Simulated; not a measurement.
The system is FeCu.

```
Cu Fe
1.0
     1.43827   -1.98793    0.00000
     1.43827    1.98793    0.00000
     0.00000    0.00000    4.13814
Cu Fe
1 1
Cartesian
  1.4383 0.0000 2.0691
  0.0000 0.0000 0.0000
```

The cell comes from a database or a generator and needn't be the stable form of this composition.

Alike in all runs: program unnamed; functional LDA; potentials or basis built-in PAW; cutoff 420 eV (not typed: the program's choice for these potentials); k mesh 9 × 9 × 5; occupations fermi-dirac, width 0.05 eV.

The same cell was started in several ways:

```tsv
start	free energy over the lowest (meV/atom)	net moment (μB)	site or absolute moments (μB)	gap
collinear spin, ferromagnetic start of up to 3 μB	0.0	2.41	Cu +0.08; Fe +2.34	none (metal or under the smearing width)
collinear spin, random start of up to 0.49 μB	0.0	2.41	Cu +0.08; Fe +2.34	none (metal or under the smearing width)
no spin polarisation	234.2	-	-	none (metal or under the smearing width)
non-collinear spin, random start of up to 0.49 μB	0.0	2.41	absolute 2.58	none (metal or under the smearing width)
collinear spin, ferrimagnetic start of up to 1.5 μB	0.0	-2.41	Cu -0.08; Fe -2.34	none (metal or under the smearing width)
non-collinear spin, antiferromagnetic start of up to 3 μB	0.0	2.41	absolute 2.58	none (metal or under the smearing width)
collinear spin, antiferromagnetic start of up to 3 μB	0.0	-2.41	Cu -0.08; Fe -2.34	none (metal or under the smearing width)
```

Allowing spin polarisation gains 234 meV/atom. A still lower state may exist.

Caveats: the cell is far from rest, so the order of the states can change on relaxing.

Time and hardware: 7 timed runs behind this (LDA single point; inputs of 2 atoms) took 1.2 to 16 s of wall time each (median 4.4 s), on 2 threads of Arm Neoverse V2. Launch command: `dft run input.yaml --threads 2 --pin off --max-ram 5632MiB --backend cpu --events-out ev --progress --plain --runs-dir out`. The hosts were shared with other jobs. The program was a development build.
